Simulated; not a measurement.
# GaP: two normal modes frozen in, part 3 of 3

How does the energy of GaP (P6_3mc, No. 186; 4 atoms in the cell) change over two coordinates at once? A grid of runs gives the map.

DFT PBE, scalar-relativistic, plane waves, PAW. Earlier steps stand in the parts before.

### 12 Grid point (0.000 Å, −0.041 Å)

The input, input.yaml:

```yaml
crystal:
  lattice:
    - [3.8814911291, 0.0, 0.0]
    - [-1.9407455645, 3.3614699223, 0.0]
    - [0.0, 0.0, 6.3942652831]
  atoms:
    - { symbol: Ga, position: [0.6693758757, 0.3387517515, 0.4999502686] }
    - { symbol: Ga, position: [0.3360425424, 0.6720850848, 0.9999502686] }
    - { symbol: P, position: [0.6605681442, 0.3211362883, 0.8740497314] }
    - { symbol: P, position: [0.3272348108, 0.6544696216, 0.3740497314] }
basis:
  ecutwfc: 420
kpoints:
  mp_grid: { grid: [9, 9, 4] }
hamiltonian:
  xc: pbe
  pseudopotentials: { kind: paw, paw: { folder: soft_1 } }
scf:
  occupations: { method: gaussian, width: 0.05 }
output:
  forces: true
  stress: true
  eigenvalues: true
```

Run with:

```console
> dft run input.yaml --threads 1 --pin off --max-ram 2048MiB --backend cpu --events-out ev --progress --plain --runs-dir out
```

Log (excerpt; [...] marks lines left out):

```text
Warning: RAYON_NUM_THREADS=1 ignored (pool sized by the plan → 1); use --threads N
[...]
Pseudopotentials: kind: paw
Pseudopotential: Ga, paw, valence charge 13, recommended cutoff 420 eV (normal), <dir>
Pseudopotential: P, paw, valence charge 5, recommended cutoff 420 eV (normal), <dir>
Functional definition: PBE
[...]
Crystal: 4 atoms, lattice volume = 83.429 Å³
[...]
  atom   1  Ga    -0.00000000    -0.52172338     0.02716291
  atom   2  Ga    -0.00000000    -0.59677599     0.02992668
  atom   3  P      0.00000000     0.59950983    -0.02975634
  atom   4  P      0.00000000     0.51898298    -0.02735137
[...]
--- Stress (GPa, compression-positive) ---
        0.120330       0.000000      -0.000000
        0.000000       0.268757      -1.039290
       -0.000000      -1.039290       0.059031
  P = ⅓ Tr σ = 0.1494 GPa (1.494 kbar)
--- Band table (eV; the first three rows and the last of 95) ---
[... band rows left out ...]
[...]
```

Run time: 16 s. Hardware: 1 thread of Intel Xeon Platinum 8259CL at 2.50GHz (Skylake/Cascade Lake), shared host; peak memory 0.43 GiB.

On the map this point reads 33 meV.

### 13 The run at (−0.057 Å, 0.000 Å)

The input, input.yaml:

```yaml
crystal:
  lattice:
    - [3.8814911291, 0.0, 0.0]
    - [-1.9407455645, 3.3614699223, 0.0]
    - [0.0, 0.0, 6.3942652831]
  atoms:
    - { symbol: Ga, position: [0.6519815887, 0.3333333333, 0.4999502686] }
    - { symbol: Ga, position: [0.3480184113, 0.6666666667, 0.9999502686] }
    - { symbol: P, position: [0.679807442, 0.3333333333, 0.8740497314] }
    - { symbol: P, position: [0.320192558, 0.6666666667, 0.3740497314] }
basis:
  ecutwfc: 420
kpoints:
  mp_grid: { grid: [9, 9, 4] }
hamiltonian:
  xc: pbe
  pseudopotentials: { kind: paw, paw: { folder: soft_1 } }
scf:
  occupations: { method: gaussian, width: 0.05 }
output:
  forces: true
  stress: true
  eigenvalues: true
```

Run with:

```console
> dft run input.yaml --threads 1 --pin off --max-ram 2048MiB --backend cpu --events-out ev --progress --plain --runs-dir out
```

Log (excerpt; [...] marks lines left out):

```text
Warning: RAYON_NUM_THREADS=1 ignored (pool sized by the plan → 1); use --threads N
[...]
[... 4 set-up lines as earlier in the session ...]
[...]
Crystal: 4 atoms, lattice volume = 83.429 Å³
[...]
  atom   1  Ga     0.08717577    -0.00272001     0.01176404
  atom   2  Ga    -0.08717577     0.00272001     0.01176404
  atom   3  P     -0.03517360    -0.00035012    -0.01177271
  atom   4  P      0.03517360     0.00035012    -0.01177271
[...]
--- Stress (GPa, compression-positive) ---
        0.007467       0.130236       0.000000
        0.130236       0.050504       0.000000
        0.000000       0.000000      -0.051775
  P = ⅓ Tr σ = 0.0021 GPa (0.021 kbar)
--- Band table (eV; the first three rows and the last of 123) ---
[... band rows left out ...]
[...]
```

Run time: 23 s. Hardware: 1 thread of Intel Xeon Platinum 8259CL at 2.50GHz (Skylake/Cascade Lake), shared host; peak memory 0.5 GiB.

Energy on the map's scale: 7 meV.

### 14 Grid point (−0.114 Å, 0.000 Å)

The input, input.yaml:

```yaml
crystal:
  lattice:
    - [3.8814911291, 0.0, 0.0]
    - [-1.9407455645, 3.3614699223, 0.0]
    - [0.0, 0.0, 6.3942652831]
  atoms:
    - { symbol: Ga, position: [0.6372965107, 0.3333333333, 0.4999502686] }
    - { symbol: Ga, position: [0.3627034893, 0.6666666667, 0.9999502686] }
    - { symbol: P, position: [0.6929482174, 0.3333333333, 0.8740497314] }
    - { symbol: P, position: [0.3070517826, 0.6666666667, 0.3740497314] }
basis:
  ecutwfc: 420
kpoints:
  mp_grid: { grid: [9, 9, 4] }
hamiltonian:
  xc: pbe
  pseudopotentials: { kind: paw, paw: { folder: soft_1 } }
scf:
  occupations: { method: gaussian, width: 0.05 }
output:
  forces: true
  stress: true
  eigenvalues: true
```

Run with:

```console
> dft run input.yaml --threads 1 --pin off --max-ram 2048MiB --backend cpu --events-out ev --progress --plain --runs-dir out
```

Log (excerpt; [...] marks lines left out):

```text
[...]
SCF converged after 8 iterations
Free energy (F): -9079.064632 eV
[...]
E sigma→0 (E₀):  -9079.064632 eV
Fermi energy:    7.482086 eV
[...]
--- Forces (eV/Å), atoms counted from 1 ---
  atom   1  Ga     0.17642617    -0.01079876     0.04490371
  atom   2  Ga    -0.17642617     0.01079876     0.04490371
  atom   3  P     -0.07375435    -0.00155030    -0.04491280
  atom   4  P      0.07375435     0.00155030    -0.04491280
[...]
--- Stress (GPa, compression-positive) ---
       -0.077469       0.262648       0.000000
        0.262648       0.095163       0.000000
        0.000000       0.000000      -0.311015
  P = ⅓ Tr σ = -0.0978 GPa (-0.978 kbar)
--- Band table (eV; the first three rows and the last of 123) ---
[... band rows left out ...]
[...]
```

Wall time 23 s (1 thread of Intel Xeon Platinum 8259CL at 2.50GHz (Skylake/Cascade Lake), shared host); peak memory 0.49 GiB.

Energy on the map's scale: 27 meV.

### 15 Energy over the grid

16 points were computed, 33 more follow by symmetry. Energies in meV, from the relaxed high-symmetry cell:

```csv
"amplitude of mode 11 (346 cm⁻¹), largest displacement (Å) ↓, amplitude of mode 4 (77 cm⁻¹), largest displacement (Å) →",−0.171,−0.114,−0.057,0.000,0.057,0.114,0.171
0.123,363,327,306,299,306,327,363
0.082,196,160,139,133,139,160,196
0.041,96,60,40,33,40,60,96
0.000,62,27,7,0,7,27,62
−0.041,96,60,40,33,40,60,96
−0.082,196,160,139,133,139,160,196
−0.123,363,327,306,299,306,327,363
```

The band gap on the k-mesh (eV) at each point:

| amplitude of mode 11 (346 cm⁻¹), largest displacement (Å) ↓, amplitude of mode 4 (77 cm⁻¹), largest displacement (Å) → | −0.171 | −0.114 | −0.057 | 0.000 | 0.057 | 0.114 | 0.171 |
| --- | --- | --- | --- | --- | --- | --- | --- |
| 0.123 | 1.02 | 1.02 | 1.00 | 1.00 | 1.00 | 1.02 | 1.02 |
| 0.082 | 1.15 | 1.13 | 1.12 | 1.12 | 1.12 | 1.13 | 1.15 |
| 0.041 | 1.25 | 1.22 | 1.22 | 1.23 | 1.22 | 1.22 | 1.25 |
| 0.000 | 1.29 | 1.26 | 1.26 | 1.29 | 1.26 | 1.26 | 1.29 |
| −0.041 | 1.25 | 1.22 | 1.22 | 1.23 | 1.22 | 1.22 | 1.25 |
| −0.082 | 1.15 | 1.13 | 1.12 | 1.12 | 1.12 | 1.13 | 1.15 |
| −0.123 | 1.02 | 1.02 | 1.00 | 1.00 | 1.00 | 1.02 | 1.02 |

The pressure (GPa) at each point:

| amplitude of mode 11 (346 cm⁻¹), largest displacement (Å) ↓, amplitude of mode 4 (77 cm⁻¹), largest displacement (Å) → | −0.171 | −0.114 | −0.057 | 0.000 | 0.057 | 0.114 | 0.171 |
| --- | --- | --- | --- | --- | --- | --- | --- |
| 0.123 | 0.79 | 0.94 | 1.03 | 1.06 | 1.03 | 0.94 | 0.79 |
| 0.082 | 0.21 | 0.36 | 0.46 | 0.49 | 0.46 | 0.36 | 0.21 |
| 0.041 | −0.14 | 0.02 | 0.12 | 0.15 | 0.12 | 0.02 | −0.14 |
| 0.000 | −0.25 | −0.10 | 0.00 | 0.04 | 0.00 | −0.10 | −0.25 |
| −0.041 | −0.14 | 0.02 | 0.12 | 0.15 | 0.12 | 0.02 | −0.14 |
| −0.082 | 0.21 | 0.36 | 0.46 | 0.49 | 0.46 | 0.36 | 0.21 |
| −0.123 | 0.79 | 0.94 | 1.03 | 1.06 | 1.03 | 0.94 | 0.79 |

### 16 Results

What follows sums up all 3 parts. Changes of volume or cell count from the first structure of part 1.

```
                   quantity                                                                                  value
               relaxed cell             a = 3.881 Å, b = 3.881 Å, c = 6.394 Å, α = 90.00°, β = 90.00°, γ = 120.00°
       space group (0.01 Å)                                                                       P6_3mc (No. 186)
                     volume                                                                          20.86 Å³/atom
               lowest point                                                              (0.000 Å, 0.000 Å), 0 meV
     highest computed point                                         (−0.171 Å, −0.123 Å), 363 meV above the lowest
                      modes                                                                  12 from 0 to 355 cm⁻¹
band gap on the k-mesh (eV)   1.00 at (0.000 Å, −0.123 Å) to 1.29 at (−0.171 Å, 0.000 Å); 1.29 at the lowest point
             pressure (GPa)  −0.25 at (−0.171 Å, 0.000 Å) to 1.06 at (0.000 Å, −0.123 Å); 0.04 at the lowest point
        time for all points                                                         7 min on 1 thread, shared host
```

In words: The cell grew by 3.1 % in volume on relaxing. The cell is stable against its own zone-centre modes, which says nothing of other wave vectors. The lowest computed point is at (0.000 Å, 0.000 Å), which is the relaxed high-symmetry cell itself. The grid shows no other well, apart from its symmetry copies. The highest computed point, (−0.171 Å, −0.123 Å), lies 363 meV above the lowest. Round the minimum the two coordinates are nearly uncoupled. A rigid map gives upper bounds: relaxing the other coordinates can only lower a point.

These are semilocal Kohn-Sham gaps, which aren't the measured quantity. Such gaps usually fall short of the measured ones.
